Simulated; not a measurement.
# LuSb: one cell under several functionals

Aim: hold the geometry of LuSb and change the functional (LDA, PBEsol, r²SCAN), with LAPW and PAW, to see how pressure and electronic structure move. Some runs scale the volume too.

Method: DFT, scalar-relativistic, functionals as named in each step.

1 further run of the same task is left out (set aside as unsound or not needed).

**What is known from experiment.**

All the values come from films grown by molecular-beam epitaxy on GaSb(001) [1, 2]. The substrate's lattice parameter is about 0.7% larger than that of LuSb [2], so a coherent film would be under slight in-plane tension.

Shubnikov–de Haas (SdH) oscillations at 2 K give Fermi wavevectors for films of two thicknesses. From 40 to 20 monolayers, the hole pocket β at Γ shrinks from 0.1504 to 0.1436 Å⁻¹, while the electron pocket α at X, along its semi-minor axis, barely changes, from 0.112 to 0.1107 Å⁻¹ [1]. The source attributes the change in electronic structure to dimensional confinement [1]. The 40-monolayer values are therefore the ones to set beside a bulk calculation; the thinner film calls for a slab.

Effective masses come from two techniques. Thermal damping of the SdH oscillations gives 0.19 mₑ for α and 0.22 mₑ for β in a 14.2 nm film [2]. These are cyclotron masses, to be compared with a calculated orbital average. Parabolic fits to photoemission bands give masses along single directions: 0.09 and 1.02 mₑ along the minor and major axes of α, 0.26 mₑ for β along [100], and 0.45 and 0.36 mₑ for the hole pocket δ along [100] and [110] [2]. Spin–orbit coupling is essential in calculating the hole masses, since it splits the Sb 5p bands at Γ by several tenths of an eV.

A Bloch–Grüneisen description of the resistivity gives a Debye temperature of 267 K, far below that of single crystals [2]. It comes from a thin film with growth defects and is doubtful as a test of bulk phonons.

Sources

[1] "Controlling magnetoresistance by tuning semimetallicity through dimensional confinement and heteroepitaxy" (2020, arXiv:2002.06167)
[2] "Weak antilocalization in quasi-two-dimensional electronic states of epitaxial LuSb thin films" (2019, arXiv:1902.00048)

The runs below aren't set against these values.

## 1. The structure to begin with

Symmetry: Fm-3m, No. 225, cubic system. Conventional cell: a = 6.093 Å, b = 6.093 Å, c = 6.093 Å, α = 90.00°, β = 90.00°, γ = 90.00°. Lu (site symmetry m-3m) has 6 Sb at 3.05 Å as nearest neighbours. Around Sb (site symmetry m-3m) lie 6 Lu at 3.05 Å.

Coordinates:

```cif
data_structure
_symmetry_space_group_name_H-M 'P 1'
_symmetry_Int_Tables_number 1
_cell_length_a 4.3083
_cell_length_b 4.3083
_cell_length_c 4.3083
_cell_angle_alpha 60.000
_cell_angle_beta 60.000
_cell_angle_gamma 60.000
_cell_volume 56.54
loop_
_atom_site_label
_atom_site_type_symbol
_atom_site_fract_x
_atom_site_fract_y
_atom_site_fract_z
_atom_site_occupancy
Lu1 Lu 0.00000 0.00000 0.00000 1
Sb1 Sb 0.50000 0.50000 0.50000 1
```

Atoms are numbered in the order of the input: Lu1, Sb2.

## 2. LDA, LAPW

The input, input.yaml:

```yaml
crystal:
  lattice:
    - [0.0, 3.0463983795, 3.0463983795]
    - [3.0463983795, 0.0, 3.0463983795]
    - [3.0463983795, 3.0463983795, 0.0]
  atoms:
    - { symbol: Lu, position: [0.0, 0.0, 0.0] }
    - { symbol: Sb, position: [0.5, 0.5, 0.5] }
kpoints:
  mp_grid: { grid: [9, 9, 9] }
  band_path:
    path:
      - [0.0, 0.0, 0.0]
      - [0.5, 0.0, 0.5]
      - [0.625, 0.25, 0.625]
      - [0.375, 0.375, 0.75]
      - [0.0, 0.0, 0.0]
      - [0.5, 0.5, 0.5]
      - [0.5, 0.25, 0.75]
      - [0.5, 0.0, 0.5]
    npoints: 5
scf:
  occupations: { method: fermi_dirac, width: 0.05 }
hamiltonian:
  xc: lda
  pseudopotentials: { kind: all_electron, lapw: { basis_error: 0.0005 } }
output:
  forces: true
  stress: true
  eigenvalues: true
```

What it wrote, shortened:

```text
LAPW: plane waves up to 7.890 Å⁻¹, error target 5.0e-4 eV per atom; small_component_spin mean_spin; Sb in spheres of 1.482 Å, 23 of its electrons in bands, Dirac shells []; Lu in spheres of 1.565 Å, 35 of its electrons in bands, Dirac shells []
[...]
Pseudopotentials: kind: all_electron
Pseudopotential: Lu, LAPW, valence charge 35, Koelling and Harmon's equation, gaussian nucleus
Pseudopotential: Sb, LAPW, valence charge 23, Koelling and Harmon's equation, gaussian nucleus
Functional definition: SPW92
[...]
Crystal: 2 atoms, lattice volume = 56.544 Å³
Basis set: ecut = 237.17597193344758 eV, 459 PW (Γ), exchange–correlation at level 2
Bands: 35, of which v1, the nominal top of the filled ones, is band 29 counted from 1 (28 counted from 0)
Symmetry: 48 space group operations
Space group: Fm-3m (ITA 225), of the structure as read, at distance tolerance 3.8e-5 Å
k-points: 35 of 729
[...]
SCF iter   1: F=—  HF=-572225.791519 eV  |F-HF|=—  |Δ(HF+E_count)|=         —  Δρ=2.45e-2  dr2=7.40e-1  ethr=1.28e-3  ⟨swp⟩=2.0  Hψ=7565  notcnv=0
[...]
the basis was enlarged: its passes take 173.8 KiB over the memory plan, 1 of 1 planned eigensolver slots
[...]
SCF iter   7: F=-572225.519636 eV  HF=-572225.519636 eV  |F-HF|=6.98e-9  |Δ(HF+E_count)|=   7.88e-7  Δρ=8.15e-6  dr2=3.45e-8  ethr=5.40e-9  ⟨swp⟩=2.1  Hψ=3673  notcnv=0
[...]
NSCF: frozen V_eff on 36 k-points
SCF converged after 7 iterations
Free energy (F): -572225.519636 eV
[...]
E sigma→0 (E₀):  -572225.517611 eV
Entropy (-TS):   -0.004050 eV (-2.025 meV/atom)
Fermi energy:    14.053761 eV
[...]
--- Forces (eV/Å), atoms counted from 1 ---
  atom   1  Lu     0.00000000     0.00000000    -0.00000000
  atom   2  Sb     0.00000000     0.00000000    -0.00000000
[...]
--- Stress (GPa, compression-positive) ---
       -5.061787       0.000000      -0.000000
        0.000000      -5.061787      -0.000000
       -0.000000      -0.000000      -5.061787
  P = ⅓ Tr σ = -5.0618 GPa (-50.618 kbar)
--- Band table (eV; the first three rows and the last of 35) ---
[...]
```

It took 32 s on 1 thread, shared host.

In short: pressure -5.06 GPa; no gap.

## 3. LDA, PAW

input.yaml, as its differences from that of step 2:

```diff
@@ -25,3 +25,3 @@
   xc: lda
-  pseudopotentials: { kind: all_electron, lapw: { basis_error: 0.0005 } }
+  pseudopotentials: { kind: paw }
 output:
@@ -30 +30,2 @@
   eigenvalues: true
+  efg: { contact_densities: true }
```

What it wrote, shortened:

```text
Sb, Lu: output.efg is read without spin–orbit coupling, which moves field gradients at and beside such atoms by some per cent and up to a factor of two; PAW files take it under magnetization.noncollinear and magnetization.spin_orbit
[...]
Pseudopotentials: kind: paw
Pseudopotential: Lu, paw, valence charge 25, recommended cutoff 420 eV (normal)
Pseudopotential: Sb, paw, valence charge 15, recommended cutoff 420 eV (normal)
Functional definition: SPW92
[...]
Crystal: 2 atoms, lattice volume = 56.544 Å³
Basis set: ecut = 420 eV, 1067 PW (Γ)
Bands: 24, of which v1, the nominal top of the filled ones, is band 20 counted from 1 (19 counted from 0)
Symmetry: 48 space group operations
Space group: Fm-3m (ITA 225), of the structure as read, at distance tolerance 3.8e-5 Å
k-points: 35 of 729
[...]
Free energy (F): -20830.841472 eV
[...]
E sigma→0 (E₀):  -20830.839447 eV
Entropy (-TS):   -0.004050 eV (-2.025 meV/atom)
Fermi energy:    11.982547 eV
[...]
--- Forces (eV/Å), atoms counted from 1 ---
  atom   1  Lu    -0.00000000    -0.00000000     0.00000000
  atom   2  Sb     0.00000000    -0.00000000    -0.00000000
[...]
--- Stress (GPa, compression-positive) ---
       -5.077854      -0.000000       0.000000
       -0.000000      -5.077854      -0.000000
        0.000000       0.000000      -5.077854
  P = ⅓ Tr σ = -5.0779 GPa (-50.779 kbar)
--- PAW observables at the nuclei: V_zz in 10²¹ V/m², potentials from the cell's mean, atoms counted from 1 ---
  atom   1  Lu V_zz =    +0.000000   η = 0.0000   by run symmetry: forbidden
            electrostatic potential = -13868.272897 V   contact ρ = 6938578.271315 e/Å³
  atom   2  Sb V_zz =    +0.000000   η = 0.0000   by run symmetry: forbidden
            electrostatic potential = -8412.389856 V   contact ρ = 1344709.570608 e/Å³
--- Band table (eV; the first three rows and the last of 35) ---
[... band rows left out ...]
[...]
```

Run time: 11 s. Hardware: 1 thread, shared host.

Read from it: pressure -5.08 GPa; no gap.

## 4. LDA, LAPW, volume × 0.96

The input, input.yaml:

```yaml
crystal:
  lattice:
    - [0.0, 3.0052257867, 3.0052257867]
    - [3.0052257867, 0.0, 3.0052257867]
    - [3.0052257867, 3.0052257867, 0.0]
  atoms:
    - { symbol: Lu, position: [0.0, 0.0, 0.0] }
    - { symbol: Sb, position: [0.5, 0.5, 0.5] }
kpoints:
  mp_grid: { grid: [9, 9, 9] }
scf:
  occupations: { method: fermi_dirac, width: 0.05 }
hamiltonian:
  xc: lda
  pseudopotentials: { kind: all_electron, lapw: { basis_error: 0.0005 } }
output:
  forces: true
  stress: true
  eigenvalues: true
```

What it wrote, shortened:

```text
LAPW: plane waves up to 8.029 Å⁻¹, error target 5.0e-4 eV per atom; small_component_spin mean_spin; Sb in spheres of 1.462 Å, 23 of its electrons in bands, Dirac shells []; Lu in spheres of 1.543 Å, 35 of its electrons in bands, Dirac shells []
[...]
Pseudopotentials: kind: all_electron
Pseudopotential: Lu, LAPW, valence charge 35, Koelling and Harmon's equation, gaussian nucleus
Pseudopotential: Sb, LAPW, valence charge 23, Koelling and Harmon's equation, gaussian nucleus
Functional definition: SPW92
[...]
Crystal: 2 atoms, lattice volume = 54.283 Å³
Basis set: ecut = 245.58856034485285 eV, 459 PW (Γ), exchange–correlation at level 2
Bands: 35, of which v1, the nominal top of the filled ones, is band 29 counted from 1 (28 counted from 0)
Symmetry: 48 space group operations
Space group: Fm-3m (ITA 225), of the structure as read, at distance tolerance 3.8e-5 Å
k-points: 35 of 729
[...]
SCF iter   1: F=—  HF=-572225.818170 eV  |F-HF|=—  |Δ(HF+E_count)|=         —  Δρ=2.40e-2  dr2=6.52e-1  ethr=1.12e-3  ⟨swp⟩=2.0  Hψ=7573  notcnv=0
[...]
the basis was enlarged: its passes take 172.9 KiB over the memory plan, 1 of 1 planned eigensolver slots
[...]
SCF iter   7: F=-572225.575490 eV  HF=-572225.575490 eV  |F-HF|=5.70e-9  |Δ(HF+E_count)|=   5.33e-7  Δρ=7.99e-6  dr2=2.95e-8  ethr=5.08e-9  ⟨swp⟩=2.1  Hψ=3631  notcnv=0
[...]
SCF converged after 7 iterations
Free energy (F): -572225.575490 eV
[...]
E sigma→0 (E₀):  -572225.573355 eV
Entropy (-TS):   -0.004270 eV (-2.135 meV/atom)
Fermi energy:    14.758896 eV
[...]
--- Forces (eV/Å), atoms counted from 1 ---
  atom   1  Lu    -0.00000000    -0.00000000     0.00000000
  atom   2  Sb     0.00000000    -0.00000000    -0.00000000
[...]
--- Stress (GPa, compression-positive) ---
       -2.765345       0.000000       0.000000
        0.000000      -2.765345       0.000000
        0.000000       0.000000      -2.765345
  P = ⅓ Tr σ = -2.7653 GPa (-27.653 kbar)
--- Band table (eV; the first three rows and the last of 35) ---
[...]
```

Run time: 23 s. Hardware: 1 thread, shared host.

Result: pressure -2.77 GPa; no gap.

## 5. LDA, PAW, volume × 0.96

input.yaml, as its differences from that of step 4:

```diff
@@ -14,3 +14,3 @@
   xc: lda
-  pseudopotentials: { kind: all_electron, lapw: { basis_error: 0.0005 } }
+  pseudopotentials: { kind: paw }
 output:
@@ -19 +19,2 @@
   eigenvalues: true
+  efg: { contact_densities: true }
```

What it wrote, shortened:

```text
Sb, Lu: output.efg is read without spin–orbit coupling, which moves field gradients at and beside such atoms by some per cent and up to a factor of two; PAW files take it under magnetization.noncollinear and magnetization.spin_orbit
[...]
Pseudopotentials: kind: paw
Pseudopotential: Lu, paw, valence charge 25, recommended cutoff 420 eV (normal)
Pseudopotential: Sb, paw, valence charge 15, recommended cutoff 420 eV (normal)
Functional definition: SPW92
[...]
Crystal: 2 atoms, lattice volume = 54.283 Å³
Basis set: ecut = 420 eV, 1067 PW (Γ)
Bands: 24, of which v1, the nominal top of the filled ones, is band 20 counted from 1 (19 counted from 0)
Symmetry: 48 space group operations
Space group: Fm-3m (ITA 225), of the structure as read, at distance tolerance 3.8e-5 Å
k-points: 35 of 729
[...]
Free energy (F): -20830.897527 eV
[...]
E sigma→0 (E₀):  -20830.895392 eV
Entropy (-TS):   -0.004270 eV (-2.135 meV/atom)
Fermi energy:    12.601113 eV
[...]
--- Forces (eV/Å), atoms counted from 1 ---
  atom   1  Lu    -0.00000000     0.00000000     0.00000000
  atom   2  Sb     0.00000000    -0.00000000    -0.00000000
[...]
--- Stress (GPa, compression-positive) ---
       -2.782624       0.000000       0.000000
       -0.000000      -2.782624      -0.000000
        0.000000      -0.000000      -2.782624
  P = ⅓ Tr σ = -2.7826 GPa (-27.826 kbar)
--- PAW observables at the nuclei: V_zz in 10²¹ V/m², potentials from the cell's mean, atoms counted from 1 ---
  atom   1  Lu V_zz =    -0.000000   η = 0.0000   by run symmetry: forbidden
            electrostatic potential = -13869.100997 V   contact ρ = 6938579.522297 e/Å³
  atom   2  Sb V_zz =    -0.000000   η = 0.0000   by run symmetry: forbidden
            electrostatic potential = -8413.099250 V   contact ρ = 1344708.696380 e/Å³
--- Band table (eV; the first three rows and the last of 35) ---
[... band rows left out ...]
[...]
```

Run time: 8.4 s. Hardware: 1 thread, shared host.

Read from it: pressure -2.78 GPa; no gap.

## 6. PBEsol, LAPW

The input, input.yaml:

```yaml
crystal:
  lattice:
    - [0.0, 3.0463983795, 3.0463983795]
    - [3.0463983795, 0.0, 3.0463983795]
    - [3.0463983795, 3.0463983795, 0.0]
  atoms:
    - { symbol: Lu, position: [0.0, 0.0, 0.0] }
    - { symbol: Sb, position: [0.5, 0.5, 0.5] }
kpoints:
  mp_grid: { grid: [9, 9, 9] }
  band_path:
    path:
      - [0.0, 0.0, 0.0]
      - [0.5, 0.0, 0.5]
      - [0.625, 0.25, 0.625]
      - [0.375, 0.375, 0.75]
      - [0.0, 0.0, 0.0]
      - [0.5, 0.5, 0.5]
      - [0.5, 0.25, 0.75]
      - [0.5, 0.0, 0.5]
    npoints: 5
scf:
  occupations: { method: fermi_dirac, width: 0.05 }
hamiltonian:
  xc: pbesol
  pseudopotentials: { kind: all_electron, lapw: { basis_error: 0.0005 } }
output:
  forces: true
  stress: true
  eigenvalues: true
```

What it wrote, shortened:

```text
LAPW: plane waves up to 7.887 Å⁻¹, error target 5.0e-4 eV per atom; small_component_spin mean_spin; Sb in spheres of 1.481 Å, 23 of its electrons in bands, Dirac shells []; Lu in spheres of 1.565 Å, 35 of its electrons in bands, Dirac shells []
[...]
Pseudopotentials: kind: all_electron
Pseudopotential: Lu, LAPW, valence charge 35, Koelling and Harmon's equation, gaussian nucleus
Pseudopotential: Sb, LAPW, valence charge 23, Koelling and Harmon's equation, gaussian nucleus
Functional definition: PBEsol
[...]
Crystal: 2 atoms, lattice volume = 56.544 Å³
Basis set: ecut = 237.00417635445717 eV, 459 PW (Γ), exchange–correlation at level 2
Bands: 35, of which v1, the nominal top of the filled ones, is band 29 counted from 1 (28 counted from 0)
Symmetry: 48 space group operations
Space group: Fm-3m (ITA 225), of the structure as read, at distance tolerance 3.8e-5 Å
k-points: 35 of 729
[...]
the basis was enlarged: its passes take 174.8 KiB over the memory plan, 1 of 1 planned eigensolver slots
[...]
SCF iter   8: F=-572415.980925 eV  HF=-572415.980925 eV  |F-HF|=1.16e-10  |Δ(HF+E_count)|=   4.92e-8  Δρ=2.37e-6  dr2=2.45e-9  ethr=9.03e-10  ⟨swp⟩=2.0  Hψ=3665  notcnv=0
[...]
NSCF: frozen V_eff on 36 k-points
SCF converged after 8 iterations
Free energy (F): -572415.980925 eV
[...]
E sigma→0 (E₀):  -572415.978880 eV
Entropy (-TS):   -0.004090 eV (-2.045 meV/atom)
Fermi energy:    14.232379 eV
[...]
--- Forces (eV/Å), atoms counted from 1 ---
  atom   1  Lu     0.00000000     0.00000000     0.00000000
  atom   2  Sb    -0.00000000    -0.00000000     0.00000000
[...]
--- Stress (GPa, compression-positive) ---
       -2.934058      -0.000000       0.000000
       -0.000000      -2.934058      -0.000000
        0.000000      -0.000000      -2.934058
  P = ⅓ Tr σ = -2.9341 GPa (-29.341 kbar)
--- Band table (eV; the first three rows and the last of 35) ---
[...]
```

It took 34 s on 1 thread, shared host.

In short: pressure -2.93 GPa; no gap.

## 7. PBEsol, PAW

input.yaml, as its differences from that of step 6:

```diff
@@ -25,3 +25,3 @@
   xc: pbesol
-  pseudopotentials: { kind: all_electron, lapw: { basis_error: 0.0005 } }
+  pseudopotentials: { kind: paw }
 output:
@@ -30 +30,2 @@
   eigenvalues: true
+  efg: { contact_densities: true }
```

What it wrote, shortened:

```text
Sb, Lu: output.efg is read without spin–orbit coupling, which moves field gradients at and beside such atoms by some per cent and up to a factor of two; PAW files take it under magnetization.noncollinear and magnetization.spin_orbit
[...]
Pseudopotentials: kind: paw
Pseudopotential: Lu, paw, valence charge 25, recommended cutoff 420 eV (normal)
Pseudopotential: Sb, paw, valence charge 15, recommended cutoff 420 eV (normal)
Functional definition: PBEsol
[...]
Crystal: 2 atoms, lattice volume = 56.544 Å³
Basis set: ecut = 420 eV, 1067 PW (Γ), exchange–correlation on 60×60×60 points (8 copies of the dense FFT grid, shifted against one another)
Bands: 24, of which v1, the nominal top of the filled ones, is band 20 counted from 1 (19 counted from 0)
Symmetry: 48 space group operations
Space group: Fm-3m (ITA 225), of the structure as read, at distance tolerance 3.8e-5 Å
k-points: 35 of 729
[...]
Free energy (F): -21021.599117 eV
[...]
E sigma→0 (E₀):  -21021.597072 eV
Entropy (-TS):   -0.004090 eV (-2.045 meV/atom)
Fermi energy:    12.162307 eV
[...]
--- Forces (eV/Å), atoms counted from 1 ---
  atom   1  Lu    -0.00000000     0.00000000     0.00000000
  atom   2  Sb     0.00000000     0.00000000     0.00000000
[...]
--- Stress (GPa, compression-positive) ---
       -2.951140      -0.000000      -0.000000
        0.000000      -2.951140       0.000000
       -0.000000       0.000000      -2.951140
  P = ⅓ Tr σ = -2.9511 GPa (-29.511 kbar)
--- PAW observables at the nuclei: V_zz in 10²¹ V/m², potentials from the cell's mean, atoms counted from 1 ---
  atom   1  Lu V_zz =    -0.000000   η = 0.0000   by run symmetry: forbidden
            electrostatic potential = -13868.053785 V   contact ρ = 6955998.971795 e/Å³
  atom   2  Sb V_zz =    -0.000000   η = 0.0000   by run symmetry: forbidden
            electrostatic potential = -8412.457520 V   contact ρ = 1348121.315157 e/Å³
--- Band table (eV; the first three rows and the last of 35) ---
[... band rows left out ...]
[...]
```

Wall time 11 s (1 thread, shared host).

Result: pressure -2.95 GPa; no gap.

## 8. PBEsol, LAPW, volume × 0.96

The input, input.yaml:

```yaml
crystal:
  lattice:
    - [0.0, 3.0052257867, 3.0052257867]
    - [3.0052257867, 0.0, 3.0052257867]
    - [3.0052257867, 3.0052257867, 0.0]
  atoms:
    - { symbol: Lu, position: [0.0, 0.0, 0.0] }
    - { symbol: Sb, position: [0.5, 0.5, 0.5] }
kpoints:
  mp_grid: { grid: [9, 9, 9] }
scf:
  occupations: { method: fermi_dirac, width: 0.05 }
hamiltonian:
  xc: pbesol
  pseudopotentials: { kind: all_electron, lapw: { basis_error: 0.0005 } }
output:
  forces: true
  stress: true
  eigenvalues: true
```

What it wrote, shortened:

```text
LAPW: plane waves up to 8.026 Å⁻¹, error target 5.0e-4 eV per atom; small_component_spin mean_spin; Sb in spheres of 1.461 Å, 23 of its electrons in bands, Dirac shells []; Lu in spheres of 1.544 Å, 35 of its electrons in bands, Dirac shells []
[...]
Pseudopotentials: kind: all_electron
Pseudopotential: Lu, LAPW, valence charge 35, Koelling and Harmon's equation, gaussian nucleus
Pseudopotential: Sb, LAPW, valence charge 23, Koelling and Harmon's equation, gaussian nucleus
Functional definition: PBEsol
[...]
Crystal: 2 atoms, lattice volume = 54.283 Å³
Basis set: ecut = 245.44269005419966 eV, 459 PW (Γ), exchange–correlation at level 2
Bands: 35, of which v1, the nominal top of the filled ones, is band 29 counted from 1 (28 counted from 0)
Symmetry: 48 space group operations
Space group: Fm-3m (ITA 225), of the structure as read, at distance tolerance 3.8e-5 Å
k-points: 35 of 729
[...]
SCF iter   1: F=—  HF=-572416.207487 eV  |F-HF|=—  |Δ(HF+E_count)|=         —  Δρ=2.27e-2  dr2=5.75e-1  ethr=9.90e-4  ⟨swp⟩=2.1  Hψ=7577  notcnv=0
[...]
the basis was enlarged: its passes take 174.8 KiB over the memory plan, 1 of 1 planned eigensolver slots
[...]
SCF iter   7: F=-572416.005546 eV  HF=-572416.005546 eV  |F-HF|=3.17e-8  |Δ(HF+E_count)|=   2.49e-6  Δρ=8.41e-6  dr2=3.04e-8  ethr=7.43e-9  ⟨swp⟩=2.1  Hψ=3613  notcnv=0
[...]
SCF converged after 7 iterations
Free energy (F): -572416.005546 eV
[...]
E sigma→0 (E₀):  -572416.003396 eV
Entropy (-TS):   -0.004300 eV (-2.150 meV/atom)
Fermi energy:    14.937546 eV
[...]
--- Forces (eV/Å), atoms counted from 1 ---
  atom   1  Lu    -0.00000000     0.00000000     0.00000000
  atom   2  Sb     0.00000000    -0.00000000    -0.00000000
[...]
--- Stress (GPa, compression-positive) ---
       -0.464843       0.000000      -0.000000
        0.000000      -0.464843       0.000000
       -0.000000       0.000000      -0.464843
  P = ⅓ Tr σ = -0.4648 GPa (-4.648 kbar)
--- Band table (eV; the first three rows and the last of 35) ---
[...]
```

Run time: 24 s. Hardware: 1 thread, shared host.

Result: pressure -0.46 GPa; no gap.

(Continued in part 2 of 2.)
